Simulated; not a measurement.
# YAlGe: straining the crystal, biaxial strain in the a-b plane, part 2 of 3

Aim: apply biaxial strain in the a-b plane to YAlGe from -1.5 to +1.5 %, where the length and tilt of c and the atoms relax, and follow energy, stress and any gap.

DFT PBEsol, scalar-relativistic, plane waves, PAW. Earlier steps stand in the parts before.

### Step 3. Strain -1.5 %

input.yaml

```yaml
crystal:
  lattice:
    - [3.9631646486, 0.0, 0.0]
    - [0.0, 10.1659620995, 0.0]
    - [0.0, 0.0, 5.7773271934]
  atoms:
    - { symbol: "Y", position: [0.0, 0.3091390861, 0.25] }
    - { symbol: "Y", position: [0.5, 0.1908609139, 0.75] }
    - { symbol: "Y", position: [0.5, 0.8091390861, 0.25] }
    - { symbol: "Y", position: [0.0, 0.6908609139, 0.75] }
    - { symbol: Al, position: [0.0, 0.0, 0.0] }
    - { symbol: Al, position: [0.0, 0.0, 0.5] }
    - { symbol: Al, position: [0.5, 0.5, 0.0] }
    - { symbol: Al, position: [0.5, 0.5, 0.5] }
    - { symbol: Ge, position: [0.5, 0.1050338569, 0.25] }
    - { symbol: Ge, position: [0.0, 0.3949661431, 0.75] }
    - { symbol: Ge, position: [0.0, 0.6050338569, 0.25] }
    - { symbol: Ge, position: [0.5, 0.8949661431, 0.75] }
basis:
  ecutwfc: 420
kpoints:
  mp_grid: { grid: [10, 4, 6] }
hamiltonian:
  xc: pbesol
scf:
  occupations: { method: gaussian, width: 0.1 }
output:
  forces: true
  stress: true
  eigenvalues: true
relax:
  adjacent_minimum: "off"
  f_tol: 0.008
  max_steps: 40
  cell: { stress_tol: 0.015, fix: [a, b, gamma] }
```

The run is started by

```console
> dft run input.yaml --threads 1 --pin off --max-ram 2560MiB --backend cpu --events-out ev --progress --plain --runs-dir out
```

Standard output:

```text
Warning: RAYON_NUM_THREADS=1 ignored (pool sized by the plan → 1); use --threads N
Engine: dft, aarch64-unknown-linux-gnu
Pseudopotentials: kind: paw
Pseudopotential: Y, paw, valence charge 11, recommended cutoff 420 eV (normal), Y.paw
Pseudopotential: Al, paw, valence charge 3, recommended cutoff 420 eV (normal), Al.paw
Pseudopotential: Ge, paw, valence charge 14, recommended cutoff 420 eV (normal), Ge.paw
Functional definition: PBEsol
  exchange = pbesol_x
  correlation = pbesol_c
Crystal: 12 atoms, lattice volume = 232.765 Å³
Basis set: ecut = 420 eV, 4579 PW (Γ), exchange–correlation on 54×144×80 points (8 copies of the dense FFT grid, shifted against one another)
Bands: 68, of which v1, the nominal top of the filled ones, is band 56 counted from 1 (55 counted from 0)
Symmetry: 16 space group operations
Space group: Cmcm (ITA 63), of the structure as read, at distance tolerance 6.2e-5 Å
k-points: 72 of 240
Non-local potential: Y, projectors of the file, l = 0: 3, l = 1: 2, l = 2: 2, l = 3: 1
Non-local potential: Al, projectors of the file, l = 0: 2, l = 1: 2, l = 2: 1
Non-local potential: Ge, projectors of the file, l = 0: 2, l = 1: 2, l = 2: 3, l = 3: 1
PAW form: soft (Blöchl's): semilocal exchange-correlation on the pseudo side does not see the compensation charge
PAW frozen core: Y, regenerated for the run's functional, and the local potential with it (the file was generated under x = pbe(κ = 0.804, μ = 0.2195149727645171), c = pbe(β = 0.06672455060314922))
PAW frozen core: Al, regenerated for the run's functional, and the local potential with it (the file was generated under x = pbe(κ = 0.804, μ = 0.2195149727645171), c = pbe(β = 0.06672455060314922))
PAW frozen core: Ge, regenerated for the run's functional, and the local potential with it (the file was generated under x = pbe(κ = 0.804, μ = 0.2195149727645171), c = pbe(β = 0.06672455060314922))
PAW one-centre angular grid: Y, 590 points (default); XC on 64 Gauss nodes
PAW one-centre angular grid: Al, 110 points (default); XC on 64 Gauss nodes
PAW one-centre angular grid: Ge, 590 points (default); XC on 64 Gauss nodes
Initial density: superposition of atomic densities (neutral atoms: chi_scale 0, normalization atom), corrected by the library's trained network
Initial wavefunctions: pseudopotential atomic-orbital guess
Functional: x = pbesol(κ = 0.804, μ = 0.12345679012345678), c = pbesol(β = 0.046)
SCF iter   1: F=—  HF=-34301.122276 eV  |F-HF|=—  |Δ(HF+E_count)|=         —  Δρ=2.79e-3  dr2=1.43e-2  ethr=1.77e-3  ⟨swp⟩=6.3  Hψ=20178  notcnv=0  defer=9
preconditioner: auto → Kerker (q_TF=auto, 2.415 Å⁻¹)  [metal: Δε(μ)=0.009 eV  Ē_g=18.026 eV  σ=0.100 eV  W_gap=0.05  n_scr=56 (ndim 8)  ℏωp=24.8 eV  f_vac=0.000  D(μ)=2.97/eV (n_scr^D=10)]
SCF iter   2: F=—  HF=-34301.120746 eV  |F-HF|=—  |Δ(HF+E_count)|=   1.53e-3  Δρ=1.61e-3  dr2=5.91e-3  ethr=1.27e-5  ⟨swp⟩=2.1  Hψ=8447  notcnv=0  defer=12
SCF iter   3: F=—  HF=-34301.120049 eV  |F-HF|=—  |Δ(HF+E_count)|=   6.97e-4  Δρ=4.77e-4  dr2=5.72e-4  ethr=5.28e-6  ⟨swp⟩=2.7  Hψ=7860  notcnv=0  defer=12
SCF iter   4: F=—  HF=-34301.119727 eV  |F-HF|=—  |Δ(HF+E_count)|=   3.21e-4  Δρ=1.39e-4  dr2=5.03e-5  ethr=5.11e-7  ⟨swp⟩=2.0  Hψ=8231  notcnv=0  defer=12
SCF iter   5: F=—  HF=-34301.119841 eV  |F-HF|=—  |Δ(HF+E_count)|=   1.14e-4  Δρ=2.58e-5  dr2=1.87e-6  ethr=4.49e-8  ⟨swp⟩=2.0  Hψ=5928  notcnv=0  defer=12
SCF iter   6: F=—  HF=-34301.119841 eV  |F-HF|=—  |Δ(HF+E_count)|=   5.53e-7  Δρ=8.09e-6  dr2=1.84e-7  ethr=1.67e-9  ⟨swp⟩=2.0  Hψ=8239  notcnv=0  defer=12
SCF iter   7: F=-34301.119840 eV  HF=-34301.119840 eV  |F-HF|=4.93e-9  |Δ(HF+E_count)|=   2.83e-8  Δρ=1.24e-6  dr2=5.88e-9  ethr=8.93e-11  ⟨swp⟩=8.9  Hψ=18094  notcnv=0
SCF 1 converged in 7 iterations: F = -34301.119840 eV  dr2 = 5.88e-9
relax step   1: F+E_penalty+E_count = -34301.11984047 eV  Δ(F+E_penalty+E_count) = +0.000e0 eV  max|allowed force component| = 6.141e-2 eV/Å  Δτ_max = 0.0000 Å  P = +2.018 GPa  Ω = 232.765 Å³  fix = [a, b, gamma]  reactions: a +3.470, b +3.326 GPa  (7 SCF iters, dr2 threshold 1.00e-7 eV, accepted)
Crystal: 12 atoms, lattice volume = 231.105 Å³
Basis set: ecut = 420 eV, 4543 PW (Γ), exchange–correlation on 54×144×80 points (8 copies of the dense FFT grid, shifted against one another)
Initial density: handed on by an earlier stage of this run
Initial wavefunctions: those handed on with the density
iter 1 solved again at ethr=2.49e-6 eV; its pass at ethr=3.10e-3 eV (dr2=2.79e-3 eV) is discarded
SCF iter   1: F=—  HF=-34301.121781 eV  |F-HF|=—  |Δ(HF+E_count)|=         —  Δρ=9.97e-4  dr2=3.22e-3  ethr=2.49e-6  ⟨swp⟩=2.6  Hψ=22158  notcnv=0
preconditioner: auto → Kerker (q_TF=auto, 2.418 Å⁻¹)  [metal: Δε(μ)=0.052 eV  Ē_g=18.045 eV  σ=0.100 eV  W_gap=0.27  n_scr=56 (ndim 8)  ℏωp=24.9 eV  f_vac=0.000  D(μ)=3.02/eV (n_scr^D=10)]
SCF iter   2: F=—  HF=-34301.121146 eV  |F-HF|=—  |Δ(HF+E_count)|=   6.35e-4  Δρ=5.71e-4  dr2=1.09e-3  ethr=2.49e-6  ⟨swp⟩=1.1  Hψ=4906  notcnv=0
SCF iter   3: F=—  HF=-34301.120965 eV  |F-HF|=—  |Δ(HF+E_count)|=   1.80e-4  Δρ=1.05e-4  dr2=2.51e-5  ethr=9.73e-7  ⟨swp⟩=2.0  Hψ=8185  notcnv=0
SCF iter   4: F=—  HF=-34301.120947 eV  |F-HF|=—  |Δ(HF+E_count)|=   1.83e-5  Δρ=4.48e-5  dr2=5.76e-6  ethr=2.24e-8  ⟨swp⟩=2.0  Hψ=8645  notcnv=0
SCF iter   5: F=-34301.120945 eV  HF=-34301.120945 eV  |F-HF|=3.01e-7  |Δ(HF+E_count)|=   1.50e-6  Δρ=1.30e-5  dr2=4.10e-7  ethr=1.07e-9  ⟨swp⟩=4.3  Hψ=18041  notcnv=0
SCF 2 converged in 5 iterations: F = -34301.120945 eV  dr2 = 4.10e-7
relax step   2: F+E_penalty+E_count = -34301.12094514 eV  Δ(F+E_penalty+E_count) = -1.105e-3 eV  max|allowed force component| = 2.292e-2 eV/Å  Δτ_max = 0.0131 Å  P = +2.682 GPa  Ω = 231.105 Å³  energy of the carried Pulay correction = +2.820e-4 eV  fix = [a, b, gamma]  reactions: a +3.726, b +3.543 GPa  (5 SCF iters, dr2 threshold 1.20e-6 eV, accepted)
Crystal: 12 atoms, lattice volume = 231.956 Å³
Basis set: ecut = 420 eV, 4571 PW (Γ), exchange–correlation on 54×144×80 points (8 copies of the dense FFT grid, shifted against one another)
iter 1 solved again at ethr=4.98e-7 eV; its pass at ethr=3.10e-3 eV (dr2=5.58e-4 eV) is discarded
SCF iter   1: F=—  HF=-34301.123185 eV  |F-HF|=—  |Δ(HF+E_count)|=         —  Δρ=3.92e-4  dr2=6.44e-4  ethr=4.98e-7  ⟨swp⟩=2.3  Hψ=21770  notcnv=0
preconditioner: auto → Kerker (q_TF=auto, 2.417 Å⁻¹)  [metal: Δε(μ)=0.063 eV  Ē_g=18.046 eV  σ=0.100 eV  W_gap=0.32  n_scr=56 (ndim 8)  ℏωp=24.9 eV  f_vac=0.000  D(μ)=2.96/eV (n_scr^D=10)]
SCF iter   2: F=—  HF=-34301.123076 eV  |F-HF|=—  |Δ(HF+E_count)|=   1.10e-4  Δρ=2.29e-4  dr2=2.23e-4  ethr=4.98e-7  ⟨swp⟩=1.1  Hψ=4909  notcnv=0
SCF iter   3: F=—  HF=-34301.123013 eV  |F-HF|=—  |Δ(HF+E_count)|=   6.27e-5  Δρ=5.85e-5  dr2=7.58e-6  ethr=1.99e-7  ⟨swp⟩=2.0  Hψ=8520  notcnv=0
SCF iter   4: F=—  HF=-34301.123006 eV  |F-HF|=—  |Δ(HF+E_count)|=   6.83e-6  Δρ=2.17e-5  dr2=1.24e-6  ethr=1.07e-9  ⟨swp⟩=6.8  Hψ=20892  notcnv=0
SCF iter   5: F=-34301.123006 eV  HF=-34301.123006 eV  |F-HF|=9.17e-8  |Δ(HF+E_count)|=   2.32e-7  Δρ=5.89e-6  dr2=6.95e-8  ethr=1.07e-9  ⟨swp⟩=4.0  Hψ=14321  notcnv=0
SCF 3 converged in 5 iterations: F = -34301.123006 eV  dr2 = 6.95e-8
relax step   3: F+E_penalty+E_count = -34301.12300572 eV  Δ(F+E_penalty+E_count) = -2.061e-3 eV  max|allowed force component| = 2.808e-3 eV/Å  Δτ_max = 0.0036 Å  P = +2.337 GPa  Ω = 231.956 Å³  energy of the carried Pulay correction = +1.371e-4 eV  fix = [a, b, gamma]  reactions: a +3.586, b +3.417 GPa  (5 SCF iters, dr2 threshold 1.20e-6 eV, accepted)
Initial wavefunctions: pseudopotential atomic-orbital guess (no wavefunctions were taken with the density)
iter 1 solved again at ethr=6.04e-8 eV; its pass at ethr=3.10e-3 eV (dr2=6.76e-5 eV) is discarded
SCF iter   1: F=—  HF=-34301.122748 eV  |F-HF|=—  |Δ(HF+E_count)|=         —  Δρ=6.60e-6  dr2=7.42e-8  ethr=6.04e-8  ⟨swp⟩=3.1  Hψ=31340  notcnv=0
preconditioner: auto → Kerker (q_TF=auto, 2.417 Å⁻¹)  [metal: Δε(μ)=0.060 eV  Ē_g=18.042 eV  σ=0.100 eV  W_gap=0.31  n_scr=56 (ndim 8)  ℏωp=24.9 eV  f_vac=0.000  D(μ)=2.98/eV (n_scr^D=10)]
SCF iter   2: F=—  HF=-34301.122874 eV  |F-HF|=—  |Δ(HF+E_count)|=   1.26e-4  Δρ=3.13e-6  dr2=1.98e-8  ethr=6.62e-11  ⟨swp⟩=2.2  Hψ=8865  notcnv=0
SCF iter   3: F=—  HF=-34301.122874 eV  |F-HF|=—  |Δ(HF+E_count)|=   1.77e-9  Δρ=1.56e-6  dr2=4.98e-9  ethr=1.76e-11  ⟨swp⟩=2.2  Hψ=8611  notcnv=0
SCF iter   4: F=—  HF=-34301.122874 eV  |F-HF|=—  |Δ(HF+E_count)|=  4.51e-10  Δρ=3.13e-7  dr2=3.29e-10  ethr=4.44e-12  ⟨swp⟩=2.0  Hψ=8483  notcnv=0
SCF iter   5: F=—  HF=-34301.122874 eV  |F-HF|=—  |Δ(HF+E_count)|=  4.37e-11  Δρ=8.26e-8  dr2=2.43e-11  ethr=1.00e-12  ⟨swp⟩=1.0  Hψ=4896  notcnv=0
SCF iter   6: F=-34301.122874 eV  HF=-34301.122874 eV  |F-HF|=0.00e0  |Δ(HF+E_count)|=  7.28e-12  Δρ=2.65e-8  dr2=1.28e-12  ethr=1.00e-12  ⟨swp⟩=5.9  Hψ=19613  notcnv=0
SCF 4 converged in 6 iterations: F = -34301.122874 eV  dr2 = 1.28e-12
relax step   4: F+E_penalty+E_count = -34301.12287426 eV  Δ(F+E_penalty+E_count) = +1.315e-4 eV  max|allowed force component| = 2.805e-3 eV/Å  Δτ_max = 0.0000 Å  P = +2.336 GPa  Ω = 231.956 Å³  fix = [a, b, gamma]  reactions: a +3.585, b +3.417 GPa  stress off target by 7.15e-3 GPa on what of the cell is left free  SCF on the basis re-selected at this cell (its energy is not comparable with the rows above)  (6 SCF iters)
basis re-selected at this cell: Δ(F+E_penalty+E_count) = +1.315e-4 eV, ΔP = -0.001 GPa vs the last step (what re-selecting the basis moved, of the pressure what is left beyond the Pulay correction that the steps carried, after the strain that the cell walked since its last selection, with what the two solves' SCF thresholds leave and, on support functions, any second-order correction that the steps lacked; it is no measure of the basis error at this ecutwfc). This SCF's stress stands 7.15e-3 GPa from its target on what of the cell is left free (relax.cell.stress_tol is 1.50e-2 GPa) and its largest allowed force component is 2.81e-3 eV/Å (relax.f_tol is 8.00e-3 eV/Å): within both
SCF converged after 6 iterations
Free energy (F): -34301.122874 eV
Harris-Foulkes:  -34301.122874 eV  (|F-HF|=0.00e0)
Internal energy: -34301.107995 eV  (E = F + TS)
E sigma→0 (E₀):  -34301.115435 eV
Entropy (-TS):   -0.014879 eV (-1.240 meV/atom)
Fermi energy:    11.224310 eV
--- Per-component energies (eV) ---
  E_band       = -739.126218
  E_kinetic    = 1778.313417
  E_local      = -12074.930451  (includes V_loc(G=0)·N_el)
  E_nonlocal   = 1927.504143
  E_hartree    = 5150.781392
  E_xc         = -1156.795190
  E_vxc        = -1184.832460  (∫ρ·V_xc dr)
  E_paw        = -20829.432864  (= ΣΔE_a)
  E_vpaw       = -1486.744809  (= ΣTr[D̂ρ^β])
  E_aug_tail   = 0.001250  (compensation charges beyond the density's cutoff)
  E_ewald      = -9100.893085
  E_core_change = 4.343392  (= ΣΔE_core)
  E_smearing   = -0.014879  (= −TS)
  E_closure    = -0.000000  (closes the sum)
  Σ components = -34301.122874   (vs F -34301.122874, Δ=0.00e0)
--- Forces (eV/Å), atoms counted from 1 ---
  atom   1  Y      0.00000000    -0.00144473    -0.00000000
  atom   2  Y      0.00000000     0.00144473    -0.00000000
  atom   3  Y      0.00000000    -0.00144473    -0.00000000
  atom   4  Y      0.00000000     0.00144473    -0.00000000
  atom   5  Al     0.00000000     0.00000000    -0.00000000
  atom   6  Al    -0.00000000    -0.00000000    -0.00000000
  atom   7  Al     0.00000000    -0.00000000     0.00000000
  atom   8  Al     0.00000000    -0.00000000    -0.00000000
  atom   9  Ge     0.00000000    -0.00280520     0.00000000
  atom  10  Ge     0.00000000     0.00280520     0.00000000
  atom  11  Ge     0.00000000    -0.00280520     0.00000000
  atom  12  Ge     0.00000000     0.00280520     0.00000000
  max |Σ_I F_I| component: 4.34e-18 eV/Å
--- Stress (GPa, compression-positive) ---
        3.584803      -0.000000       0.000000
        0.000000       3.417080       0.000000
        0.000000       0.000000       0.007151
  P = ⅓ Tr σ = 2.3363 GPa (23.363 kbar)
--- Band table (eV; the first three rows and the last of 72) ---
  k-point 0: bands = ["-30.8664", "-30.8655", "-30.8330", "-30.8327", "-12.8639", "-12.8556", "-12.8536", "-12.8499", "-12.8483", "-12.8465", "-12.8452", "-12.8451", "-12.8444", "-12.8406", "-12.8402", "-12.8399", "-12.8180", "-12.8131", "-12.8093", "-12.8066", "-12.8037", "-12.8037", "-12.8010", "-12.7936", "-11.1192", "-11.1010", "-11.0712", "-11.0190", "-11.0177", "-11.0063", "-10.9016", "-10.8908", "-10.8353", "-10.8242", "-10.7934", "-10.7873", "0.0988", "0.8405", "2.2621", "2.3325", "5.7240", "6.0167", "6.6618", "6.7747", "7.7274", "8.5339", "8.8913", "9.2986", "9.3494", "9.4380", "9.4410", "9.6612", "10.1339", "10.4572", "10.9515", "11.8049", "12.0120", "12.3145", "12.4820", "12.9005", "13.5153", "13.5201", "13.5709", "13.5850", "13.7271", "14.0081", "14.2422", "14.3872"]
  k-point 1: bands = ["-30.8641", "-30.8633", "-30.8351", "-30.8349", "-12.8641", "-12.8566", "-12.8554", "-12.8518", "-12.8493", "-12.8474", "-12.8449", "-12.8448", "-12.8431", "-12.8405", "-12.8404", "-12.8402", "-12.8174", "-12.8117", "-12.8089", "-12.8077", "-12.8055", "-12.8026", "-12.8000", "-12.7935", "-11.1247", "-11.1129", "-11.0279", "-11.0275", "-11.0257", "-11.0049", "-10.8942", "-10.8837", "-10.8368", "-10.8360", "-10.8005", "-10.7941", "0.2197", "0.9338", "2.1327", "2.2127", "5.3236", "6.1608", "6.5466", "7.5394", "7.8485", "8.5956", "8.7466", "9.0699", "9.2903", "9.3569", "9.3810", "10.1724", "10.2630", "10.2706", "10.6041", "11.9760", "12.0511", "12.2693", "12.6531", "12.7895", "13.0427", "13.1628", "13.3494", "13.5675", "13.6391", "13.8304", "14.0032", "14.0480"]
  k-point 2: bands = ["-30.8579", "-30.8573", "-30.8411", "-30.8411", "-12.8636", "-12.8587", "-12.8586", "-12.8564", "-12.8504", "-12.8491", "-12.8442", "-12.8440", "-12.8416", "-12.8414", "-12.8412", "-12.8397", "-12.8157", "-12.8108", "-12.8098", "-12.8055", "-12.8054", "-12.8027", "-12.7986", "-12.7951", "-11.1324", "-11.0971", "-11.0725", "-11.0499", "-10.9684", "-10.9584", "-10.8742", "-10.8695", "-10.8646", "-10.8536", "-10.8201", "-10.8128", "0.5628", "1.2011", "1.6452", "1.9870", "5.1738", "6.1318", "6.5697", "7.8833", "8.2737", "8.7147", "8.7914", "9.0795", "9.2388", "9.5257", "9.6299", "9.7410", "10.1517", "10.5356", "10.6117", "11.3256", "12.1256", "12.2760", "12.5147", "12.6211", "12.6761", "13.1092", "13.1381", "13.1401", "13.4727", "13.7439", "13.8604", "13.8878"]
  k-point 71: bands = ["-30.8426", "-30.8426", "-30.8426", "-30.8426", "-12.8512", "-12.8512", "-12.8512", "-12.8512", "-12.8505", "-12.8505", "-12.8505", "-12.8505", "-12.8445", "-12.8445", "-12.8445", "-12.8445", "-12.8111", "-12.8111", "-12.8111", "-12.8111", "-12.7988", "-12.7988", "-12.7988", "-12.7988", "-11.1088", "-11.1088", "-11.1088", "-11.1088", "-10.9962", "-10.9962", "-10.9962", "-10.9962", "-10.8387", "-10.8387", "-10.8387", "-10.8387", "2.5695", "2.5695", "2.5695", "2.5695", "4.7540", "4.7540", "4.7540", "4.7540", "7.8153", "7.8153", "7.8153", "7.8153", "9.2509", "9.2509", "9.2509", "9.2509", "10.1072", "10.1072", "10.1072", "10.1072", "12.2619", "12.2619", "12.2619", "12.2619", "13.4076", "13.4076", "13.4076", "13.4076", "15.3252", "15.3252", "15.3252", "15.3252"]
--- Relaxed structure (3 steps of the walk, 3 accepted, 1 SCFs on fresh bases) ---
  F+E_penalty+E_count = -34301.12287426 eV   max|allowed force component| = 2.805e-3 eV/Å   (the final SCF, on the basis selected at the relaxed cell)
  cell:  # Å, volume = 231.9564 Å³
    - [3.9631646486, -1.0208520032560309e-129, 0.0]
    - [-2.618599955963349e-129, 10.1659620995, 0.0]
    - [0.0, 0.0, 5.757258405616198]
  atoms:
    - { symbol: Y, position: [-4.004166190366202e-146, 0.3085927190348723, 0.24999999999999997] }
    - { symbol: Y, position: [0.5, 0.1914072809651278, 0.7500000000000001] }
    - { symbol: Y, position: [0.5, 0.8085927190348724, 0.24999999999999997] }
    - { symbol: Y, position: [-8.008332380732404e-146, 0.6914072809651278, 0.7500000000000001] }
    - { symbol: Al, position: [-4.341325682588042e-165, 4.9770106250096466e-20, 2.4915189455970594e-35] }
    - { symbol: Al, position: [-4.341325682588042e-165, 4.9770106250096466e-20, 0.49999999999999994] }
    - { symbol: Al, position: [0.5, 0.5, 8.247188147446711e-36] }
    - { symbol: Al, position: [0.5, 0.5, 0.49999999999999994] }
    - { symbol: Ge, position: [0.5, 0.10410627616025038, 0.24999999999999997] }
    - { symbol: Ge, position: [0.0, 0.39589372383974963, 0.7500000000000001] }
    - { symbol: Ge, position: [-8.008332380732404e-146, 0.6041062761602505, 0.24999999999999997] }
    - { symbol: Ge, position: [0.5, 0.8958937238397495, 0.7500000000000001] }
```

Run time: 4.8 min. Hardware: 1 thread of Arm Neoverse V2, shared host; peak memory 1 GiB.

Relaxation path:

| step | E - E(step 1) (eV/cell) | largest force component (eV/Å) | pressure (GPa) | volume (Å³) |
| --- | --- | --- | --- | --- |
| 1 | 0.0000 | 0.0614 | 2.02 | 232.76 |
| 2 | -0.0011 | 0.0229 | 2.68 | 231.11 |
| 3 | -0.0032 | 0.0028 | 2.34 | 231.96 |
| 4 | -0.0030 | 0.0028 | 2.34 | 231.96 |

Step 1 is the start. Step 4 repeats the geometry before it on a plane-wave basis chosen anew for that cell, so its energy need not be comparable with the rows above.

|  | before | after | change |
| --- | --- | --- | --- |
| a (Å) | 3.963 | 3.963 | 0.0 % |
| b (Å) | 10.166 | 10.166 | 0.0 % |
| c (Å) | 5.777 | 5.757 | -0.3 % |
| volume (Å³/atom) | 19.40 | 19.33 | -0.3 % |
| shortest distance (Å) | 2.674 | 2.668 | -0.2 % |
| space group (0.01 Å) | Cmcm | Cmcm | same |

The run keeps the 16 symmetry operations of the start, so it could not have lowered the symmetry.

The free axes start from a guess of their response, and the strained ones are held. 

(Continued in part 3 of 3.)
